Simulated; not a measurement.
# ZrS: the cost of one run

Computed with an electronic-structure code (DFT PBE, scalar-relativistic, plane waves, PAW, unless a step's input says otherwise).

The COD entry's cell or inner coordinates are ideal or old and differ from later refinements, so a difference from it is no clean test against experiment.

30 further runs of the same task are left out: 1 for a known fault of the program, 29 set aside as unsound or not needed. Runs told in other sessions of the task aren't counted.

## Step 1: The system as given

The structure is cubic, space group Fm-3m (No. 225). The conventional cell has a = 5.229 Å, b = 5.229 Å, c = 5.229 Å, α = 90.00°, β = 90.00°, γ = 90.00°. Around Zr (site symmetry m-3m) lie 6 S at 2.61 Å. S (site symmetry m-3m) is surrounded by 6 Zr at 2.61 Å.

Coordinates:

```
Zr S
1.0
     0.00000    2.61449    2.61449
     2.61449    0.00000    2.61449
     2.61449    2.61449    0.00000
Zr S
1 1
Cartesian
  0.0000 0.0000 0.0000
  2.6145 2.6145 2.6145
```

It is the result of an earlier relaxation at this level (volume 17.87 Å³/atom; gap on the mesh: none (metal)).

## Step 2: What is varied

The energy is mapped over volume and a fixed ferromagnetic moment.

- volume per atom: 7 values from 14.65 to 21.09 Å³
- total spin moment of the cell, held fixed: 9 values from 0.000 to 1.000 μB

Nothing else is relaxed (shape and fractional coordinates fixed). Points are written as (first, second).

## Step 3: Point (14.65 Å³, 0.000 μB)

Input file input.yaml:

```yaml
crystal:
  lattice:
    - [0.0, 2.4471576088, 2.4471576088]
    - [2.4471576088, 0.0, 2.4471576088]
    - [2.4471576088, 2.4471576088, 0.0]
  atoms:
    - { symbol: Zr, position: [0.0, 0.0, 0.0] }
    - { symbol: S, position: [0.5, 0.5, 0.5] }
basis:
  ecutwfc: 420
kpoints:
  mp_grid: { grid: [16, 16, 16] }
hamiltonian:
  xc: pbe
  pseudopotentials: { kind: paw, paw: { folder: soft_1 } }
scf:
  occupations: { method: gaussian, width: 0.15 }
  lower_state_search: "off"
output:
  forces: true
  stress: true
  eigenvalues: true
```

Run with:

```sh
> dft run input.yaml --threads 2 --pin off --max-ram 4096MiB --backend cpu --events-out ev --progress --plain --runs-dir out
```

Q: Estimate wall time and peak memory on 2 threads of Arm Neoverse N1, shared host.

About 4.3 s, with a peak of 0.34 GiB.
